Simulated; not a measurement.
# LuRu3B2 (LuB2Ru3-type): exact exchange against the cheap answer, part 4 of 4

Aim: see how the gap and pressure of LuRu3B2 (LuB2Ru3-type) move with the amount and range of exact exchange, and what each run costs.

DFT at several levels, plane waves, PAW. The steps go on from the part before.

## Step 5: B3LYP

Input file input.yaml:

```yaml
crystal:
  lattice:
    - [5.446531626, 0.0, 0.0]
    - [-2.723265813, 4.7168347507, 0.0]
    - [0.0, 0.0, 3.0076616615]
  atoms:
    - { symbol: Lu, position: [0.0, 0.0, 0.0] }
    - { symbol: B, position: [0.3333333333, 0.6666666667, 0.0] }
    - { symbol: B, position: [0.6666666667, 0.3333333333, 0.0] }
    - { symbol: Ru, position: [0.5, 0.0, 0.5] }
    - { symbol: Ru, position: [0.5, 0.5, 0.5] }
    - { symbol: Ru, position: [0.0, 0.5, 0.5] }
basis:
  ecutwfc: 420
  ecutrho_ratio: 4
kpoints:
  mp_grid: { grid: [4, 4, 6] }
hamiltonian:
  xc: b3lyp
scf:
  occupations: { method: gaussian, width: 0.05 }
  n_extra_bands: 17
output:
  forces: true
  stress: true
  eigenvalues: true
  populations: true
  hubbard: { sites: [{ species: Lu, l: f }] }
  dos: { projected: true, de: 0.02 }
```

Run with:

```bash
dft run input.yaml --threads 8 --pin off --max-ram 12288MiB --backend cpu --events-out ev --progress --plain --runs-dir out
```

The program printed:

```text
Warning: output.stress: scf.convergence.dr2_threshold = 1e-7 eV (the SCF's general default) is looser than the 6e-10 eV advised for a printed stress (1e-10 eV for each atom of the cell: 6). What an SCF threshold leaves in a stress goes as its square root, and in the free energy as the threshold itself, and one threshold admits the most on a small cell: of the crystals measured, under no hybrid functional and no lock of the moments, on runs that ended without the residual-converged pass, on stresses that held no estimate of that error, the worst erred by over 100 MPa in a component at 1e-7 eV an atom and by under 5 at 1e-10. Set scf.convergence.dr2_threshold to 6e-10 eV or tighter. The threshold is an SCF's pass mark: one that does not reach it within its budget of iterations ends unconverged, or closes short of it on a stop that the run arms, and scf.convergence.dr2_threshold's page says what that costs each kind of run
Warning: output.stress: scf.exx.energy_threshold = 1e-6 eV is looser than the 6e-8 eV advised for a stress under a hybrid functional (1e-8 eV for each atom of the cell: 6). Every SCF of the exchange loop can meet its threshold on dr2 while the loop round them stops early: no threshold on dr2 bounds what that leaves in the stress. Set scf.exx.energy_threshold to 6e-8 eV or tighter. The threshold is the loop's pass mark: a loop that does not reach it within its budget of cycles ends unconverged, and scf.exx.energy_threshold's page has the law
Warning: RAYON_NUM_THREADS=8 ignored (pool sized by the plan → 8); use --threads N
Lu: projections on atomic orbitals take those of the free atom [Kr 4d10] 4f14 5s2 5p6 5d1 6s2, of charge +0.00 (hamiltonian.pseudopotentials.projection_atoms); the dataset's partial waves leave at most 5.1e-5 of an orbital's norm unspanned inside its sphere
scf.n_extra_bands = 17 over 40 filled bands (N_el = 79.0): the run solves 57 bands
Engine: dft, aarch64-unknown-linux-gnu
Pseudopotentials: kind: paw
Pseudopotential: Lu, paw, valence charge 25, recommended cutoff 420 eV (normal), Lu.paw
Pseudopotential: B, paw, valence charge 3, recommended cutoff 420 eV (normal), B.paw
Pseudopotential: Ru, paw, valence charge 16, recommended cutoff 420 eV (normal), Ru.paw
Functional definition: B3LYP
  parameter a0 = 0.2
  parameter ax = 0.72
  parameter ac = 0.81
  exchange = (1 - a0 - ax)*slater_x + ax*b88_x + a0*exact_x
  correlation = (1 - ac)*vwn_rpa_c + ac*lyp_c
Crystal: 6 atoms, lattice volume = 77.268 Å³
Basis set: ecut = 420 eV, 1517 PW (Γ), exchange–correlation on 80×80×48 points (8 copies of the dense FFT grid, shifted against one another)
Bands: 57, of which v1, the nominal top of the filled ones, is band 40 counted from 1 (39 counted from 0)
Symmetry: 24 space group operations
Space group: P6/mmm (ITA 191), of the structure as read, at distance tolerance 4.3e-5 Å
k-points: 16 of 96
Non-local potential: Lu, projectors of the file, l = 0: 3, l = 1: 2, l = 2: 2, l = 3: 3
Non-local potential: B, projectors of the file, l = 0: 2, l = 1: 2, l = 2: 1
Non-local potential: Ru, projectors of the file, l = 0: 3, l = 1: 2, l = 2: 2, l = 3: 1
PAW form: soft (Blöchl's): semilocal exchange-correlation on the pseudo side does not see the compensation charge
PAW frozen core: Lu, regenerated for the run's functional, and the local potential with it (the file was generated under x = pbe(κ = 0.804, μ = 0.2195149727645171), c = pbe(β = 0.06672455060314922))
PAW frozen core: B, regenerated for the run's functional, and the local potential with it (the file was generated under x = pbe(κ = 0.804, μ = 0.2195149727645171), c = pbe(β = 0.06672455060314922))
PAW frozen core: Ru, regenerated for the run's functional, and the local potential with it (the file was generated under x = pbe(κ = 0.804, μ = 0.2195149727645171), c = pbe(β = 0.06672455060314922))
PAW one-centre angular grid: Lu, 590 points (default); XC on 64 Gauss nodes
PAW one-centre angular grid: B, 110 points (default); XC on 64 Gauss nodes
PAW one-centre angular grid: Ru, 590 points (default); XC on 64 Gauss nodes
Initial density: superposition of atomic densities (neutral atoms: chi_scale 0, normalization atom), corrected by the library's trained network
Initial wavefunctions: pseudopotential atomic-orbital guess
Functional: x = 0.1 slater + 0.9 b88, c = 0.19 vwn_rpa + 0.81 lyp, warm-up for x = 0.08 slater + 0.72 b88 + 0.2 exact, c = 0.19 vwn_rpa + 0.81 lyp
SCF iter   1: F=—  HF=-32727.406948 eV  |F-HF|=—  |Δ(HF+E_count)|=         —  Δρ=1.50e-2  dr2=2.61e-1  ethr=1.77e-3  ⟨swp⟩=8.8  Hψ=3810  notcnv=1
preconditioner: auto → none  [insulator: Δε(μ)=0.053 eV  Ē_g=12.570 eV  σ=0.050 eV  W_gap=0.54  n_scr=32 (ndim 8)  ℏωp=30.8 eV  f_vac=0.000  D(μ)=3.64/eV (n_scr^D=32)]
iter 2 solved again at ethr=1.31e-5 eV; its pass at ethr=3.31e-4 eV (dr2=1.04e-2 eV) is discarded
SCF iter   2: F=—  HF=-32727.363809 eV  |F-HF|=—  |Δ(HF+E_count)|=   4.31e-2  Δρ=3.92e-3  dr2=1.04e-2  ethr=1.31e-5  ⟨swp⟩=3.1  Hψ=3593  notcnv=0  defer=2
preconditioner: auto → Kerker (q_TF=auto, 2.738 Å⁻¹)  [metal: Δε(μ)=0.024 eV  Ē_g=12.549 eV  σ=0.050 eV  W_gap=0.26  n_scr=32 (ndim 8)  ℏωp=30.8 eV  f_vac=0.000  D(μ)=5.17/eV (n_scr^D=56)]
SCF iter   3: F=—  HF=-32727.363216 eV  |F-HF|=—  |Δ(HF+E_count)|=   5.93e-4  Δρ=1.87e-3  dr2=1.79e-3  ethr=1.31e-5  ⟨swp⟩=3.4  Hψ=1760  notcnv=0
SCF iter   4: F=—  HF=-32727.362918 eV  |F-HF|=—  |Δ(HF+E_count)|=   2.98e-4  Δρ=1.23e-3  dr2=1.03e-3  ethr=2.27e-6  ⟨swp⟩=4.0  Hψ=1865  notcnv=0
SCF iter   5: F=—  HF=-32727.362751 eV  |F-HF|=—  |Δ(HF+E_count)|=   1.67e-4  Δρ=5.17e-4  dr2=2.41e-4  ethr=1.31e-6  ⟨swp⟩=3.0  Hψ=1601  notcnv=0
SCF iter   6: F=—  HF=-32727.362718 eV  |F-HF|=—  |Δ(HF+E_count)|=   3.35e-5  Δρ=1.25e-4  dr2=1.52e-5  ethr=3.06e-7  ⟨swp⟩=4.0  Hψ=1792  notcnv=0
SCF iter   7: F=—  HF=-32727.362715 eV  |F-HF|=—  |Δ(HF+E_count)|=   2.28e-6  Δρ=2.73e-5  dr2=9.18e-7  ethr=1.92e-8  ⟨swp⟩=3.1  Hψ=1708  notcnv=0
SCF iter   8: F=—  HF=-32727.362715 eV  |F-HF|=—  |Δ(HF+E_count)|=   9.85e-8  Δρ=6.31e-6  dr2=3.15e-8  ethr=1.16e-9  ⟨swp⟩=3.6  Hψ=1730  notcnv=0
SCF iter   9: F=—  HF=-32727.362715 eV  |F-HF|=—  |Δ(HF+E_count)|=   8.75e-9  Δρ=3.50e-6  dr2=1.03e-8  ethr=3.99e-11  ⟨swp⟩=4.0  Hψ=2081  notcnv=0
[... 2 lines left out ...]
SCF 1 converged in 11 iterations: F = -32727.362715 eV  dr2 = 2.59e-11
Initial density: handed on by an earlier stage of this run
Initial wavefunctions: those handed on with the density
Functional: x = 0.08 slater + 0.72 b88 + 0.2 exact, c = 0.19 vwn_rpa + 0.81 lyp
Frozen-core exchange: fock
[... 2 lines left out ...]
preconditioner: auto → Kerker (q_TF=auto, 2.738 Å⁻¹)  [metal: Δε(μ)=0.046 eV  Ē_g=15.093 eV  σ=0.050 eV  W_gap=0.48  n_scr=32 (ndim 8)  ℏωp=30.8 eV  f_vac=0.000  D(μ)=3.01/eV (n_scr^D=26)]
[... 8 lines left out ...]
SCF 2 converged in 9 iterations: F = -32730.260688 eV  dr2 = 2.82e-9
hybrid outer 1: dexx = +2.705e-2 eV, tail = 3.30e-2 eV
Frozen-core exchange: fock
[... 1 line left out ...]
preconditioner: auto → Kerker (q_TF=auto, 2.738 Å⁻¹)  [metal: Δε(μ)=0.054 eV  Ē_g=14.960 eV  σ=0.050 eV  W_gap=0.48  n_scr=32 (ndim 8)  ℏωp=30.8 eV  f_vac=0.000  D(μ)=3.63/eV (n_scr^D=32)]
[... 1 line left out ...]
preconditioner: auto → none  [insulator: Δε(μ)=0.062 eV  Ē_g=14.954 eV  σ=0.050 eV  W_gap=0.52  n_scr=32 (ndim 8)  ℏωp=30.8 eV  f_vac=0.000  D(μ)=3.56/eV (n_scr^D=32)]
[... 5 lines left out ...]
SCF 3 converged in 7 iterations: F = -32730.292602 eV  dr2 = 1.64e-9
  Residual-converged pass: ⟨swp⟩=3.3  Hψ=1863  notcnv=0  max |occ|·‖R‖ = 2.4e-6 eV (tolerance 2.4e-6 eV)  dr2=1.66e-9  dr2_onsite=8.86e-10  max |Δocc| = 9.2e-12
hybrid outer 2: dexx = +2.046e-3 eV, tail = 7.30e-3 eV, Δε = 6.05e-2 eV (about 6.28e-2 eV left of the loop's levels)
Frozen-core exchange: fock
[... 1 line left out ...]
preconditioner: auto → none  [insulator: Δε(μ)=0.109 eV  Ē_g=14.940 eV  σ=0.050 eV  W_gap=0.56  n_scr=32 (ndim 8)  ℏωp=30.8 eV  f_vac=0.000  D(μ)=3.25/eV (n_scr^D=32)]
[... 5 lines left out ...]
SCF 4 converged in 6 iterations: F = -32730.297052 eV  dr2 = 9.24e-10
  Residual-converged pass: ⟨swp⟩=3.3  Hψ=1598  notcnv=0  max |occ|·‖R‖ = 2.4e-6 eV (tolerance 2.4e-6 eV)  dr2=9.22e-10  dr2_onsite=5.02e-10  max |Δocc| = 1.3e-13
hybrid outer 3: dexx = +3.342e-3 eV, tail = inf eV, Δε = 7.41e-2 eV (about 1.80e-1 eV left of the loop's levels), ΔF = 1.39e-17 eV/Å (tail inf)
Frozen-core exchange: fock
[... 1 line left out ...]
preconditioner: auto → none  [insulator: Δε(μ)=0.155 eV  Ē_g=14.945 eV  σ=0.050 eV  W_gap=0.67  n_scr=32 (ndim 8)  ℏωp=30.8 eV  f_vac=0.000  D(μ)=2.57/eV (n_scr^D=14)]
[... 4 lines left out ...]
SCF 5 stopped early in 5 iterations: F = -32730.307963 eV  dr2 = 9.89e-5
hybrid outer 4: dexx = +4.455e-3 eV, tail = inf eV, Δε = 3.44e-1 eV (about 8.58e-1 eV left of the loop's levels)
Frozen-core exchange: fock
[... 1 line left out ...]
preconditioner: auto → none  [insulator: Δε(μ)=0.237 eV  Ē_g=14.946 eV  σ=0.050 eV  W_gap=0.67  n_scr=32 (ndim 8)  ℏωp=30.8 eV  f_vac=0.000  D(μ)=2.61/eV (n_scr^D=14)]
[... 7 lines left out ...]
SCF iter   9: F=—  HF=-32730.308197 eV  |F-HF|=—  |Δ(HF+E_count)|=   3.72e-7  Δρ=4.27e-6  dr2=3.50e-6  ethr=7.78e-12  ⟨swp⟩=4.4  Hψ=2522  notcnv=0
Mixer restart at iter 9: flushing history
SCF iter  10: F=—  HF=-32730.308206 eV  |F-HF|=—  |Δ(HF+E_count)|=   8.33e-6  Δρ=4.59e-5  dr2=2.10e-6  ethr=6.37e-12  ⟨swp⟩=4.2  Hψ=2246  notcnv=0  defer=1
SCF iter  11: F=—  HF=-32730.308208 eV  |F-HF|=—  |Δ(HF+E_count)|=   2.87e-6  Δρ=3.07e-5  dr2=1.13e-6  ethr=6.37e-12  ⟨swp⟩=4.3  Hψ=2500  notcnv=0  defer=1
SCF iter  12: F=—  HF=-32730.308212 eV  |F-HF|=—  |Δ(HF+E_count)|=   3.21e-6  Δρ=1.20e-5  dr2=1.96e-7  ethr=6.37e-12  ⟨swp⟩=4.6  Hψ=2819  notcnv=0  defer=1
SCF iter  13: F=—  HF=-32730.308212 eV  |F-HF|=—  |Δ(HF+E_count)|=   1.40e-7  Δρ=1.13e-5  dr2=1.94e-7  ethr=6.37e-12  ⟨swp⟩=4.1  Hψ=2676  notcnv=0  defer=1
SCF iter  14: F=—  HF=-32730.308212 eV  |F-HF|=—  |Δ(HF+E_count)|=   3.10e-8  Δρ=3.08e-6  dr2=1.50e-8  ethr=6.37e-12  ⟨swp⟩=4.1  Hψ=2325  notcnv=0  defer=1
SCF iter  15: F=-32730.308212 eV  HF=-32730.308212 eV  |F-HF|=6.26e-10  |Δ(HF+E_count)|=   1.67e-9  Δρ=7.40e-7  dr2=7.75e-10  ethr=6.37e-12  ⟨swp⟩=4.1  Hψ=1941  notcnv=0  defer=1
SCF 6 converged in 15 iterations: F = -32730.308212 eV  dr2 = 7.75e-10
  Residual-converged pass: ⟨swp⟩=2.0  Hψ=1399  notcnv=0  max |occ|·‖R‖ = 2.4e-6 eV (tolerance 2.4e-6 eV)  dr2=7.75e-10  dr2_onsite=1.04e-10  max |Δocc| = 3.6e-13
hybrid outer 5: dexx = +2.422e-4 eV, tail = inf eV, Δε = 1.53e-2 eV (about 2.36e-3 eV left of the loop's levels)
Frozen-core exchange: fock
SCF iter   1: F=—  HF=-32730.308212 eV  |F-HF|=—  |Δ(HF+E_count)|=         —  Δρ=1.85e-6  dr2=2.60e-9  ethr=7.19e-10  ⟨swp⟩=4.5  Hψ=2218  notcnv=0
preconditioner: auto → none  [insulator: Δε(μ)=0.236 eV  Ē_g=14.947 eV  σ=0.050 eV  W_gap=0.67  n_scr=32 (ndim 8)  ℏωp=30.8 eV  f_vac=0.000  D(μ)=2.59/eV (n_scr^D=14)]
SCF iter   2: F=-32730.308212 eV  HF=-32730.308212 eV  |F-HF|=1.51e-9  |Δ(HF+E_count)|=   2.30e-9  Δρ=1.52e-6  dr2=2.04e-9  ethr=2.77e-12  ⟨swp⟩=3.9  Hψ=2142  notcnv=0  defer=1
SCF 7 converged in 2 iterations: F = -32730.308212 eV  dr2 = 2.04e-9
  Residual-converged pass: ⟨swp⟩=2.0  Hψ=1422  notcnv=0  max |occ|·‖R‖ = 2.4e-6 eV (tolerance 2.4e-6 eV)  dr2=2.03e-9  dr2_onsite=1.04e-10  max |Δocc| = 8.5e-14
hybrid outer 6: dexx = +2.441e-9 eV, tail = 6.02e-9 eV, Δε = 1.02e-4 eV (about 5.68e-5 eV left of the loop's levels), ΔF = 2.78e-17 eV/Å (tail 1.52e-17)
hybrid SCF converged: 6 outer / 44 inner (+11 warm-up), last move |dexx| = 2.44e-9 eV, tail = 6.02e-9 eV
Stability not checked: this state was not tested for a lower state beside it, because the functional holds exact exchange (a hybrid, or Hartree-Fock), whose exchange loop this test does not read (fock_operator; see scf.lower_state_search)
Free energy (F): -32730.308212 eV
Frozen-core exchange: fock
Harris-Foulkes:  -32730.308212 eV  (|F-HF|=1.51e-9)
Internal energy: -32730.304974 eV  (E = F + TS)
E sigma→0 (E₀):  -32730.306593 eV
Entropy (-TS):   -0.003238 eV (-0.540 meV/atom)
Fermi energy:    19.241192 eV
--- Per-component energies (eV) ---
  E_band       = -269.805378
  E_kinetic    = 2064.438181
  E_local      = -10549.127736  (includes V_loc(G=0)·N_el)
  E_nonlocal   = 1620.320038
  E_hartree    = 4056.493884
  E_xc         = -696.146552
  E_vxc        = -853.419439  (∫ρ·V_xc dr)
  E_exx        = -251.489853  (= α·E_x^exact, valence–valence)
  E_paw        = -17863.472009  (= ΣΔE_a)
  E_vpaw       = -162.022023  (= ΣTr[D̂ρ^β])
  E_aug_tail   = -0.000649  (compensation charges beyond the density's cutoff)
  E_ewald      = -11111.988960
  E_core_change = 0.668681  (= ΣΔE_core)
  E_smearing   = -0.003238  (= −TS)
  E_closure    = -0.000000  (closes the sum)
  Σ components = -32730.308212   (vs F -32730.308212, Δ=0.00e0)
--- Forces (eV/Å), atoms counted from 1 ---
  atom   1  Lu     0.00000000     0.00000000     0.00000000
  atom   2  B      0.00000000    -0.00000000     0.00000000
  atom   3  B      0.00000000     0.00000000    -0.00000000
  atom   4  Ru     0.00000000     0.00000000     0.00000000
  atom   5  Ru     0.00000000    -0.00000000     0.00000000
  atom   6  Ru    -0.00000000     0.00000000     0.00000000
  max |Σ_I F_I| component: 1.85e-17 eV/Å
--- Stress (GPa, compression-positive) ---
        5.662885       0.000000       0.000000
        0.000000       5.662885      -0.000000
       -0.000000      -0.000000       4.760940
  P = ⅓ Tr σ = 5.3622 GPa (53.622 kbar)
--- Band table (eV; the first three rows and the last of 16) ---
  k-point 0: bands = ["-56.8346", "-56.7480", "-56.7480", "-39.5783", "-26.4157", "-25.8604", "-25.8604", "-25.6670", "-25.5737", "-25.5737", "-25.4358", "-25.4358", "-25.2793", "-9.1647", "-9.1647", "-8.9090", "7.6352", "11.8293", "11.8293", "11.9056", "11.9326", "11.9478", "11.9478", "11.9784", "12.5007", "12.5007", "12.8278", "12.9399", "13.2690", "14.0980", "15.1399", "15.1399", "16.9897", "16.9897", "17.9936", "17.9936", "18.3605", "18.3605", "19.3283", "19.3283", "19.5749", "21.1936", "21.9317", "22.0728", "23.8063", "23.8063", "26.0805", "26.0805", "26.8340", "26.8340", "27.5304", "27.5645", "27.5645", "31.6106", "31.7793", "33.5551", "34.4853"]
  k-point 1: bands = ["-56.8303", "-56.7438", "-56.7438", "-39.5622", "-26.4087", "-25.8529", "-25.8529", "-25.7278", "-25.6321", "-25.6321", "-25.4301", "-25.4301", "-25.2731", "-9.1698", "-9.1385", "-9.1385", "8.1756", "11.0137", "11.8498", "11.8498", "11.8915", "11.9265", "11.9265", "11.9760", "12.0218", "13.1292", "13.1292", "13.1847", "14.2899", "15.1440", "15.3432", "15.3432", "15.4833", "15.4833", "18.1991", "18.1991", "18.3176", "18.3176", "18.8158", "20.2385", "20.2385", "21.4254", "22.0999", "22.4018", "23.5008", "23.5008", "25.0821", "25.0821", "26.9595", "27.2339", "27.2339", "29.1224", "29.1224", "29.5911", "32.8111", "32.8111", "33.6875"]
  k-point 2: bands = ["-56.8216", "-56.7350", "-56.7350", "-39.5299", "-26.3949", "-25.8487", "-25.8374", "-25.8374", "-25.7481", "-25.7481", "-25.4212", "-25.4212", "-25.2654", "-9.6626", "-9.0856", "-9.0856", "9.5672", "9.7171", "11.8257", "11.8938", "11.8938", "11.8953", "11.8953", "11.9704", "12.0029", "12.8713", "13.8772", "13.8772", "14.4718", "14.4718", "15.0089", "16.5451", "16.5451", "16.8297", "17.4926", "17.4926", "18.1218", "18.6107", "18.6107", "19.9820", "19.9820", "21.2590", "22.1567", "22.5082", "22.5082", "24.5174", "26.3680", "26.4484", "26.4484", "26.8206", "26.8206", "28.2562", "30.8873", "30.8873", "31.7860", "31.7860", "32.9854"]
  k-point 15: bands = ["-56.7887", "-56.7599", "-56.7309", "-39.5136", "-26.1745", "-25.9638", "-25.8765", "-25.8424", "-25.8072", "-25.7306", "-25.5288", "-25.4187", "-25.3432", "-9.8835", "-9.0537", "-9.0501", "9.9147", "10.7905", "11.8027", "11.8994", "11.9037", "11.9230", "11.9344", "11.9745", "11.9754", "12.3495", "13.3589", "14.1213", "14.2130", "15.1390", "15.2427", "15.5315", "15.5328", "16.4086", "17.1798", "17.8646", "18.0050", "18.5258", "19.6115", "20.7020", "20.9228", "21.3482", "21.4342", "22.5957", "23.6532", "25.3245", "25.5052", "25.9136", "26.1390", "27.8169", "28.4222", "28.9400", "30.7011", "30.8568", "31.6982", "31.9645", "32.4684"]
--- Löwdin populations: 6 sites ---
  site symbol       q [e]
     0     Lu     24.4625
     1      B      3.5578
     2      B      3.5578
     3     Ru     15.7407
     4     Ru     15.7407
     5     Ru     15.7407
  spilling = 0.002529 (of n_electrons = 79.000000)
--- Occupation matrices: 1 shell (Löwdin-built; ε = 2.00e-2, provisional) ---
  Lu0 f_4F: site group D6h (6/mmm)
  Lu0 f_4F -      Tr n = 6.9976  λ = 0.999 1.000 1.000 1.000 1.000 1.000 1.000  [7× z3 0.14 E1u(0.29)]
  Tr n, λ and their labels are of the run-group-symmetrised matrices; stabiliser: 48 of 48 elements of G0×{1,Θ} (closed), max defect 6.8e-15 at τ = 4.2e-3
```

It took 25 s on 8 threads of Arm Neoverse V2, shared host; peak memory 2 GiB.

In short: volume 12.878 Å³/atom, pressure 5.36 GPa, no gap.

States per cell in windows of 1 eV (zero at the Fermi level), total and by projection:

```csv
from,to,total,Ru 4d,B 2p,Lu 5d
-7,-6,1.74,0.79,0.52,0.04
-6,-5,4.20,2.45,1.16,0.12
-5,-4,5.16,3.49,0.99,0.26
-4,-3,4.40,3.17,0.68,0.27
-3,-2,4.24,3.15,0.44,0.33
-2,-1,6.13,4.88,0.42,0.51
-1,0,3.06,2.54,0.24,0.17
0,1,1.84,1.20,0.21,0.29
1,2,1.29,0.58,0.16,0.40
2,3,2.41,1.14,0.38,0.66
3,4,3.31,1.66,0.57,0.81
4,5,2.89,0.96,0.76,0.85
5,6,2.14,0.25,0.42,1.15
```

Below -7 eV the file holds 17.3 more states, down to its end at -10 eV.


## Step 6: The sweep

This closing draws on all 4 parts.

| level | exact exchange | gap on the mesh (eV) | change of gap (eV) | pressure (GPa) | wall time | CPU time |
| --- | --- | --- | --- | --- | --- | --- |
| PBE | 0.00 | metal | 0 | 3.1 | 1.1 s | 6.3 s |
| PBE0 form (fraction 0.4) | 0.40 | metal | 0 | -6.0 | 31 s | 3.4 min |
| LC-ωPBE | by range | metal | 0 | -8.5 | 41 s | 3.9 min |
| B3LYP | 0.20 | metal | 0 | 5.4 | 25 s | 2.7 min |

Changes count from PBE. Times are on 8 threads of Arm Neoverse V2, shared host; the hybrid runs also made densities of states.

Every hybrid shown leaves the cell metallic on this mesh. The pressure spans -8.5 to 5.4 GPa, negative where a level wants a smaller cell on this coarse mesh, whose own error is in all of them. «metal» means no gap on the mesh; bands that overlap can still move apart without opening one. The median run with exact exchange took 33 times the CPU time of the cheap one. Gaps are over this coarse mesh alone, and total energies of different levels can't be compared. The program warned that the SCF threshold is loose for the stress of this hybrid run. For a metal under a hybrid functional this mesh is coarse. Spin–orbit coupling is left out, though the cell holds Lu; it splits the 4f levels.
